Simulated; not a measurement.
**C11H8O2: one molecule under many settings**

Aim: run C11H8O2 under a spread of inputs, and see what each costs and gives.

Computed with an electronic-structure code, Gaussian basis. Level: the settings change from run to run.

### Step 1. The molecule

An earlier PBE0-D4 in a triple-zeta def2 set relaxation fixed the geometry.

SMILES `O=C(O)c1cccc2ccccc12`, 21 atoms, charge 0, spin multiplicity 1.

Atoms are counted from 1 here; the program's logs count them from 0.

Bond lengths: O1–C2 1.205 Å, C2–O3 1.345 Å, C2–C4 1.486 Å, O3–H14 0.968 Å, C4–C5 1.376 Å, C4–C13 1.429 Å, C5–C6 1.399 Å, C5–H15 1.083 Å, C6–C7 1.366 Å, C6–H16 1.083 Å, C7–C8 1.410 Å, C7–H17 1.085 Å, C8–C9 1.412 Å, C8–C13 1.427 Å, C9–C10 1.365 Å, C9–H18 1.085 Å, C10–C11 1.405 Å, C10–H19 1.084 Å and more. Angles: O1–C2–O3 120.9°, O1–C2–C4 123.8°, O3–C2–C4 115.2°, C2–O3–H14 105.4°, C2–C4–C5 113.9°, C2–C4–C13 126.0°, C5–C4–C13 120.1°, C4–C5–C6 121.7°, C4–C5–H15 117.9°, C6–C5–H15 120.4°, C5–C6–C7 119.5°, C5–C6–H16 119.8°, C7–C6–H16 120.7°, C6–C7–C8 121.0°, C6–C7–H17 120.6°, C8–C7–H17 118.4°, C7–C8–C9 120.1°, C7–C8–C13 120.1° and more.

### Step 2. PBE/6-31++G**

This run has unrestricted orbitals.

Contents of in.yaml:

```yaml
crystal:
  periodic: [false, false, false]
  atoms:
    - {symbol: O, position_ang: [-0.758425, -1.800014, -3.127376]}
    - {symbol: C, position_ang: [-0.136909, -1.590316, -2.116794]}
    - {symbol: O, position_ang: [1.015327, -2.237873, -1.866396]}
    - {symbol: C, position_ang: [-0.586522, -0.660024, -1.048163]}
    - {symbol: C, position_ang: [-1.934475, -0.383285, -1.081704]}
    - {symbol: C, position_ang: [-2.539338, 0.445796, -0.130585]}
    - {symbol: C, position_ang: [-1.776716, 1.011036, 0.851302]}
    - {symbol: C, position_ang: [-0.387035, 0.780705, 0.913715]}
    - {symbol: C, position_ang: [0.387774, 1.398701, 1.919339]}
    - {symbol: C, position_ang: [1.737812, 1.208089, 1.983142]}
    - {symbol: C, position_ang: [2.365264, 0.388485, 1.030366]}
    - {symbol: C, position_ang: [1.643750, -0.231945, 0.046879]}
    - {symbol: C, position_ang: [0.241582, -0.068581, -0.045546]}
    - {symbol: H, position_ang: [1.160158, -2.811409, -2.632296]}
    - {symbol: H, position_ang: [-2.524476, -0.836246, -1.868488]}
    - {symbol: H, position_ang: [-3.605586, 0.631099, -0.178471]}
    - {symbol: H, position_ang: [-2.227343, 1.654985, 1.599309]}
    - {symbol: H, position_ang: [-0.115802, 2.035564, 2.638776]}
    - {symbol: H, position_ang: [2.324694, 1.688534, 2.757201]}
    - {symbol: H, position_ang: [3.438910, 0.244343, 1.072401]}
    - {symbol: H, position_ang: [2.152857, -0.856843, -0.669510]}
basis:
  gaussian: {orbitals: "6-31++G**"}
magnetization: {spin_polarized: true, initial_magnetization: 0}
hamiltonian: {xc: {name: PBE}}
output: {forces: true}
```

Run with:

```console
$ dft run in.yaml --threads 5 --pin off --events-out ev --progress --plain --max-ram 66560MiB --backend cuda --devices 0, --max-vram 37GiB
```

Standard output, shortened:

```text
Functional definition: PBE
  name "PBE"
  cite "Perdew, Burke & Ernzerhof, Phys. Rev. Lett. 77, 3865 (1996) doi:10.1103/PhysRevLett.77.3865"
  parent pbe
[...]
2882 factors; their error is unknown
[...]
mean field -15614.03310631 eV, -573.8051330852 hartree, gradient 2.0e-5 eV, S^2 0.000000; 0 other end points of the search recorded, 0 dependent functions left out
[...]
reference -15614.03321436 eV, -573.8051370558 hartree; 45, 45 occupied and 250, 250 virtual orbitals, 2882 factors
Total energy: -15614.03321436 eV, -573.8051370558 hartree
Atom 0 at    -0.758425    -1.800014    -3.127376 Å, force    -1.120838    -0.361919    -1.801521 eV/Å
Atom 1 at    -0.136909    -1.590316    -2.116794 Å, force     0.299195     0.554967     1.165018 eV/Å
Atom 2 at     1.015327    -2.237873    -1.866396 Å, force     0.848206    -0.112973     0.757630 eV/Å
Atom 3 at    -0.586522    -0.660024    -1.048163 Å, force     0.419252    -0.238535    -0.135821 eV/Å
Atom 4 at    -1.934475    -0.383285    -1.081704 Å, force    -0.482061    -0.033430    -0.200060 eV/Å
Atom 5 at    -2.539338     0.445796    -0.130585 Å, force    -0.477181    -0.064672    -0.232372 eV/Å
Atom 6 at    -1.776716     1.011036     0.851302 Å, force     0.011044     0.292864     0.411090 eV/Å
Atom 7 at    -0.387035     0.780705     0.913715 Å, force    -0.107243     0.128188     0.146251 eV/Å
Atom 8 at     0.387774     1.398701     1.919339 Å, force    -0.389747     0.208723     0.192150 eV/Å
Atom 9 at     1.737812     1.208089     1.983142 Å, force     0.473764     0.105383     0.262114 eV/Å
Atom 10 at     2.365264     0.388485     1.030366 Å, force     0.476467     0.092156     0.222582 eV/Å
Atom 11 at     1.643750    -0.231945     0.046879 Å, force    -0.018696    -0.270208    -0.362772 eV/Å
Atom 12 at     0.241582    -0.068581    -0.045546 Å, force     0.115877    -0.131262    -0.136601 eV/Å
Atom 13 at     1.160158    -2.811409    -2.632296 Å, force     0.116198    -0.409648    -0.530738 eV/Å
Atom 14 at    -2.524476    -0.836246    -1.868488 Å, force    -0.218516    -0.149120    -0.270148 eV/Å
Atom 15 at    -3.605586     0.631099    -0.178471 Å, force    -0.372135     0.061184    -0.019846 eV/Å
Atom 16 at    -2.227343     1.654985     1.599309 Å, force    -0.157111     0.222464     0.259373 eV/Å
Atom 17 at    -0.115802     2.035564     2.638776 Å, force    -0.174672     0.221172     0.248672 eV/Å
Atom 18 at     2.324694     1.688534     2.757201 Å, force     0.206775     0.165544     0.268096 eV/Å
Atom 19 at     3.438910     0.244343     1.072401 Å, force     0.372293    -0.047590     0.017721 eV/Å
Atom 20 at     2.152857    -0.856843    -0.669510 Å, force     0.179130    -0.233289    -0.260818 eV/Å
Dipole moment:     0.154932     0.137432     0.379195 e Å
```

Wall time 12 s (1 × H100 (card shared with other runs) with 5 threads of AMD EPYC 7R13, shared host).

Largest force 2.152 eV/Å, dipole 2.08 D, ⟨S²⟩ 0.000.

### Step 3. wPBEh/6-31++G**

This run has unrestricted orbitals, atoms shaken by 0.15 Å, high accuracy.

Contents of in.yaml:

```yaml
crystal:
  periodic: [false, false, false]
  atoms:
    - {symbol: O, position_ang: [-0.641661, -1.816598, -3.094842]}
    - {symbol: C, position_ang: [-0.429905, -1.660728, -1.951867]}
    - {symbol: O, position_ang: [0.906549, -2.495477, -1.990882]}
    - {symbol: C, position_ang: [-0.351604, -0.508189, -1.177360]}
    - {symbol: C, position_ang: [-1.773520, -0.512222, -1.067069]}
    - {symbol: C, position_ang: [-2.789941, 0.544428, -0.111997]}
    - {symbol: C, position_ang: [-1.902854, 1.044344, 0.962496]}
    - {symbol: C, position_ang: [-0.234599, 0.779475, 1.140231]}
    - {symbol: C, position_ang: [0.668687, 1.597426, 1.855988]}
    - {symbol: C, position_ang: [1.607770, 1.142804, 1.990381]}
    - {symbol: C, position_ang: [2.129685, 0.460551, 1.160840]}
    - {symbol: C, position_ang: [1.705353, -0.113237, 0.041830]}
    - {symbol: C, position_ang: [0.473119, -0.000673, 0.108663]}
    - {symbol: H, position_ang: [1.045796, -2.831184, -2.635551]}
    - {symbol: H, position_ang: [-2.510649, -0.864795, -1.699405]}
    - {symbol: H, position_ang: [-3.551641, 0.729518, 0.067902]}
    - {symbol: H, position_ang: [-2.192308, 1.594828, 1.326610]}
    - {symbol: H, position_ang: [-0.487962, 1.919922, 2.757282]}
    - {symbol: H, position_ang: [2.446382, 1.707436, 2.617116]}
    - {symbol: H, position_ang: [3.680451, 0.408307, 1.231105]}
    - {symbol: H, position_ang: [2.141263, -0.489656, -0.792955]}
basis:
  gaussian: {orbitals: "6-31++G**"}
magnetization: {spin_polarized: true, initial_magnetization: 0}
hamiltonian: {xc: {name: wPBEh}}
accuracy: high
output: {forces: true}
```

Launched as before.

Standard output, shortened:

```text
Functional definition: wPBEh
  name "wPBEh"
  cite "Heyd, Scuseria & Ernzerhof, J. Chem. Phys. 118, 8207 (2003) doi:10.1063/1.1564060"
  cite "Krukau, Vydrov, Izmaylov & Scuseria, J. Chem. Phys. 125, 224106 (2006) doi:10.1063/1.2404663"
  cite "Heyd & Scuseria, J. Chem. Phys. 120, 7274 (2004) doi:10.1063/1.1668634"
  cite "Ernzerhof & Perdew, J. Chem. Phys. 109, 3313 (1998) doi:10.1063/1.476928"
  cite "Perdew, Burke & Ernzerhof, Phys. Rev. Lett. 77, 3865 (1996) doi:10.1103/PhysRevLett.77.3865"
  parent pbe
[...]
6309 factors; integrals over basis functions are off by at most 2.5e-8 eV
224 factors; integrals over basis functions are off by at most 1.3e-9 eV
[...]
mean field -15584.23375234 eV, -572.7100270255 hartree, gradient 4.2e-8 eV, S^2 0.000000; 1 other end points of the search recorded, 0 dependent functions left out
[...]
Atom 11 at     1.705353    -0.113237     0.041830 Å, force     5.835052    -0.050146     0.988876 eV/Å
Atom 12 at     0.473119    -0.000673     0.108663 Å, force   -13.999786    -0.052042    -2.992166 eV/Å
Atom 13 at     1.045796    -2.831184    -2.635551 Å, force     3.813822   -12.088689   -24.393340 eV/Å
Atom 14 at    -2.510649    -0.864795    -1.699405 Å, force    -0.474549    -1.675083    -2.023888 eV/Å
Atom 15 at    -3.551641     0.729518     0.067902 Å, force   -23.811101     4.875815     3.701230 eV/Å
Atom 16 at    -2.192308     1.594828     1.326610 Å, force   -16.594628    32.267072    22.854644 eV/Å
Atom 17 at    -0.487962     1.919922     2.757282 Å, force     4.111659     0.579627    -1.525885 eV/Å
Atom 18 at     2.446382     1.707436     2.617116 Å, force    -1.606992    -1.241704    -0.198068 eV/Å
Atom 19 at     3.680451     0.408307     1.231105 Å, force    -4.346494    -0.075971    -0.092541 eV/Å
Atom 20 at     2.141263    -0.489656    -0.792955 Å, force     2.069816    -1.348740    -1.925477 eV/Å
Dipole moment:    -0.355791     0.565725     0.529774 e Å
```

Run time: 35 s. Hardware: 1 × H100 (card shared with other runs) with 5 threads of AMD EPYC 7R13, shared host; peak host memory 1.6 GiB.

Largest force 47.085 eV/Å, dipole 4.10 D, ⟨S²⟩ 0.000.

### Step 4. rPW86-PBE/def2-TZVP

This run has charge -1, multiplicity 2, D4 dispersion, the search for lower states set to light.

Contents of in.yaml:

```yaml
crystal:
  periodic: [false, false, false]
  atoms:
    - {symbol: O, position_ang: [-0.758425, -1.800014, -3.127376]}
    - {symbol: C, position_ang: [-0.136909, -1.590316, -2.116794]}
    - {symbol: O, position_ang: [1.015327, -2.237873, -1.866396]}
    - {symbol: C, position_ang: [-0.586522, -0.660024, -1.048163]}
    - {symbol: C, position_ang: [-1.934475, -0.383285, -1.081704]}
    - {symbol: C, position_ang: [-2.539338, 0.445796, -0.130585]}
    - {symbol: C, position_ang: [-1.776716, 1.011036, 0.851302]}
    - {symbol: C, position_ang: [-0.387035, 0.780705, 0.913715]}
    - {symbol: C, position_ang: [0.387774, 1.398701, 1.919339]}
    - {symbol: C, position_ang: [1.737812, 1.208089, 1.983142]}
    - {symbol: C, position_ang: [2.365264, 0.388485, 1.030366]}
    - {symbol: C, position_ang: [1.643750, -0.231945, 0.046879]}
    - {symbol: C, position_ang: [0.241582, -0.068581, -0.045546]}
    - {symbol: H, position_ang: [1.160158, -2.811409, -2.632296]}
    - {symbol: H, position_ang: [-2.524476, -0.836246, -1.868488]}
    - {symbol: H, position_ang: [-3.605586, 0.631099, -0.178471]}
    - {symbol: H, position_ang: [-2.227343, 1.654985, 1.599309]}
    - {symbol: H, position_ang: [-0.115802, 2.035564, 2.638776]}
    - {symbol: H, position_ang: [2.324694, 1.688534, 2.757201]}
    - {symbol: H, position_ang: [3.438910, 0.244343, 1.072401]}
    - {symbol: H, position_ang: [2.152857, -0.856843, -0.669510]}
basis:
  gaussian: {orbitals: def2-TZVP}
total_charge: -1
magnetization: {spin_polarized: true, initial_magnetization: 1}
hamiltonian: {xc: {name: rPW86-PBE}, dispersion: d4}
scf: {lower_state_search: light}
```

Same command.

Standard output:

```text
Functional definition: rPW86-PBE
  name "rPW86-PBE"
  cite "Murray, Lee & Langreth, J. Chem. Theory Comput. 5, 2754 (2009) doi:10.1021/ct900365q"
  cite "Perdew, Burke & Ernzerhof, Phys. Rev. Lett. 77, 3865 (1996) doi:10.1103/PhysRevLett.77.3865"
  parent pbe
  exchange = rpw86_x
  correlation = pbe_c
2634 factors; their error is unknown
mean field evaluation 1: about -15647.8218 eV, gradient 7.2e1 eV
mean field evaluation 2: about -15564.0515 eV, gradient 1.3e2 eV
mean field evaluation 4: about -15670.2511 eV, gradient 2.0e1 eV
mean field evaluation 8: about -15672.1984 eV, gradient 1.0e0 eV
mean field evaluation 16: about -15672.1141 eV, gradient 1.1e-1 eV
mean field evaluation 32: about -15670.5556 eV, gradient 6.5e0 eV
mean field -15672.11415799 eV, -575.9395723656 hartree, gradient 3.3e-5 eV, S^2 0.753450; 3 other end points of the search recorded, 0 dependent functions left out
reference -15672.11430410 eV, -575.9395777352 hartree; 46, 45 occupied and 405, 406 virtual orbitals, 2634 factors
Total energy: -15673.00592087 eV, -575.9723440471 hartree
```

Run time: 24 s. Hardware: 1 × H100 (card shared with other runs) with 5 threads of AMD EPYC 7R13, shared host.

⟨S²⟩ 0.753.

### Step 5. RPBE/cc-pVTZ-DK

Options: charge +1, multiplicity 2, restricted open-shell orbitals, density fitting with cc-pVTZ-jkfit, D3(BJ) with three-body dispersion, the search for lower states set to light.

Edit in.yaml of step 4 so:

```diff
@@ -25,6 +25,7 @@
 basis:
-  gaussian: {orbitals: def2-TZVP}
-total_charge: -1
-magnetization: {spin_polarized: true, initial_magnetization: 1}
-hamiltonian: {xc: {name: rPW86-PBE}, dispersion: d4}
+  gaussian: {orbitals: cc-pVTZ-DK, fitting: {mean_field: cc-pVTZ-jkfit}}
+total_charge: 1
+magnetization: {spin_polarized: false, initial_magnetization: 1}
+hamiltonian: {xc: {name: RPBE}, dispersion: d3bjatm}
 scf: {lower_state_search: light}
+output: {forces: true}
```

Launched as before.

Standard output, shortened:

```text
Functional definition: RPBE
  name "RPBE"
  cite "Hammer, Hansen & Nørskov, Phys. Rev. B 59, 7413 (1999) doi:10.1103/PhysRevB.59.7413"
  cite "Perdew, Burke & Ernzerhof, Phys. Rev. Lett. 77, 3865 (1996) doi:10.1103/PhysRevLett.77.3865"
[...]
1267 factors; integrals over basis functions are off by at most 7.0e-1 eV
[...]
mean field -15637.44168915 eV, -574.6653826377 hartree, gradient 1.8e-5 eV, S^2 0.750000; 10 other end points of the search recorded, 0 dependent functions left out
[...]
reference -15637.44173923 eV, -574.6653844780 hartree; 45, 44 occupied and 457, 458 virtual orbitals, 1267 factors
Total energy: -15640.86514884 eV, -574.7911924606 hartree
Relativity: scalar
Atom 0 at    -0.758425    -1.800014    -3.127376 Å, force    -1.086177     0.237971    -1.083835 eV/Å
Atom 1 at    -0.136909    -1.590316    -2.116794 Å, force     0.848790    -0.404093     0.483841 eV/Å
[...]
Atom 11 at     1.643750    -0.231945     0.046879 Å, force    -0.612773    -0.601553    -0.930788 eV/Å
Atom 12 at     0.241582    -0.068581    -0.045546 Å, force    -0.140968     0.078728    -0.055456 eV/Å
Atom 13 at     1.160158    -2.811409    -2.632296 Å, force     0.176709    -0.390935    -0.418386 eV/Å
Atom 14 at    -2.524476    -0.836246    -1.868488 Å, force    -0.136797    -0.072606    -0.137240 eV/Å
Atom 15 at    -3.605586     0.631099    -0.178471 Å, force    -0.195369     0.008292    -0.013770 eV/Å
Atom 16 at    -2.227343     1.654985     1.599309 Å, force    -0.092167     0.127437     0.131667 eV/Å
Atom 17 at    -0.115802     2.035564     2.638776 Å, force    -0.094765     0.093363     0.161603 eV/Å
Atom 18 at     2.324694     1.688534     2.757201 Å, force     0.121485     0.072504     0.124009 eV/Å
Atom 19 at     3.438910     0.244343     1.072401 Å, force     0.183883    -0.010576     0.029185 eV/Å
Atom 20 at     2.152857    -0.856843    -0.669510 Å, force     0.098025    -0.133220    -0.162380 eV/Å
Dipole moment:     0.166596     0.394273     0.679051 e Å
```

Wall time 29 s (1 × H100 (card shared with other runs) with 5 threads of AMD EPYC 7R13, shared host).

Largest force 1.661 eV/Å.

### Step 6. B2PLYP/6-31G

This run has density fitting with cc-pVTZ-jkfit, high accuracy.

Edit in.yaml of step 5 so:

```diff
@@ -25,7 +25,4 @@
 basis:
-  gaussian: {orbitals: cc-pVTZ-DK, fitting: {mean_field: cc-pVTZ-jkfit}}
-total_charge: 1
-magnetization: {spin_polarized: false, initial_magnetization: 1}
-hamiltonian: {xc: {name: RPBE}, dispersion: d3bjatm}
-scf: {lower_state_search: light}
-output: {forces: true}
+  gaussian: {orbitals: 6-31G, fitting: {mean_field: cc-pVTZ-jkfit}}
+hamiltonian: {xc: {name: B2PLYP}}
+accuracy: high
```

Run with:

```console
$ dft run in.yaml --threads 5 --pin off --events-out ev --progress --plain --max-ram 66560MiB --backend cpu
```

Standard output, shortened:

```text
Functional definition: B2PLYP
  name "B2PLYP"
  cite "Grimme, J. Chem. Phys. 124, 034108 (2006) doi:10.1063/1.2148954"
  cite "Becke, Phys. Rev. A 38, 3098 (1988) doi:10.1103/PhysRevA.38.3098"
  cite "Lee, Yang & Parr, Phys. Rev. B 37, 785 (1988) doi:10.1103/PhysRevB.37.785"
[...]
1267 factors; integrals over basis functions are off by at most 2.7e-3 eV
[...]
mean field -15594.98986823 eV, -573.1053069938 hartree, gradient 4.0e-8 eV, S^2 0.000000; 0 other end points of the search recorded, 0 dependent functions left out
13 core orbitals not correlated: weight in the atoms' cores, before any rotation towards them, 1.000 or more for the frozen orbitals, at most 0.000 for the correlated occupied ones
reference -15594.98989885 eV, -573.1053081190 hartree; 32, 32 occupied and 88, 88 virtual orbitals, 1267 factors
second order -41.05698366 eV of doubles, -0.00000000 eV of singles
Total energy: -15606.07528444 eV, -573.5126885254 hartree
```

Wall time 8.5 s (5 threads of AMD EPYC 7R13, shared host).

### Step 7. wB97X/def2-TZVPP

Set apart from the defaults: atoms shaken by 0.03 Å, relativity set to none.

Contents of in.yaml:

```yaml
crystal:
  periodic: [false, false, false]
  atoms:
    - {symbol: O, position_ang: [-0.808331, -1.792186, -3.121009]}
    - {symbol: C, position_ang: [-0.142690, -1.573619, -2.124369]}
    - {symbol: O, position_ang: [0.996768, -2.237515, -1.873139]}
    - {symbol: C, position_ang: [-0.577109, -0.633676, -1.050013]}
    - {symbol: C, position_ang: [-1.984651, -0.356926, -1.088580]}
    - {symbol: C, position_ang: [-2.581574, 0.399767, -0.064611]}
    - {symbol: C, position_ang: [-1.767473, 0.982036, 0.880845]}
    - {symbol: C, position_ang: [-0.437295, 0.773270, 0.875385]}
    - {symbol: C, position_ang: [0.400269, 1.362776, 1.895341]}
    - {symbol: C, position_ang: [1.725219, 1.206133, 2.019274]}
    - {symbol: C, position_ang: [2.298769, 0.438268, 1.052998]}
    - {symbol: C, position_ang: [1.655963, -0.231517, 0.037832]}
    - {symbol: C, position_ang: [0.242924, -0.014251, -0.085249]}
    - {symbol: H, position_ang: [1.176130, -2.826311, -2.594599]}
    - {symbol: H, position_ang: [-2.510205, -0.860101, -1.860216]}
    - {symbol: H, position_ang: [-3.591115, 0.589013, -0.172541]}
    - {symbol: H, position_ang: [-2.255345, 1.645280, 1.582115]}
    - {symbol: H, position_ang: [-0.121574, 2.057051, 2.695184]}
    - {symbol: H, position_ang: [2.325170, 1.710695, 2.787238]}
    - {symbol: H, position_ang: [3.428294, 0.265854, 1.095670]}
    - {symbol: H, position_ang: [2.114865, -0.913360, -0.700567]}
basis:
  gaussian: {orbitals: def2-TZVPP}
hamiltonian: {xc: {name: wB97X}, pseudopotentials: {relativity: none}}
```

Run with:

```console
$ dft run in.yaml --threads 5 --pin off --events-out ev --progress --plain --max-ram 66560MiB --backend cuda --devices 0, --max-vram 37GiB
```

Standard output, shortened:

```text
Functional definition: wB97X
  name "wB97X"
  cite "Chai & Head-Gordon, J. Chem. Phys. 128, 084106 (2008) doi:10.1063/1.2834918"
  cite "Becke, J. Chem. Phys. 107, 8554 (1997) doi:10.1063/1.475007"
[...]
  # The coefficients of nought are those of the uniform gas.
[...]
      + exact_x_lr(omega)
[...]
      + integral(e_c_pw_opposite_spin*poly(b97_u_opposite, 1, cos1, cos2, cos3, cos4))
2754 factors; their error is unknown
645 factors; integrals over basis functions are off by at most 6.2e-6 eV
[...]
mean field -15632.75322091 eV, -574.4930846076 hartree, gradient 5.4e-5 eV, S^2 0.000000; 0 other end points of the search recorded, 0 dependent functions left out
reference -15632.75317810 eV, -574.4930830347 hartree; 45, 45 occupied and 470, 470 virtual orbitals, 2754 factors
Total energy: -15632.75317810 eV, -574.4930830347 hartree
```

Run time: 7 s. Hardware: 1 × H100 (card shared with other runs) with 5 threads of AMD EPYC 7R13, shared host.

(Part 1 of 2 ends here.)
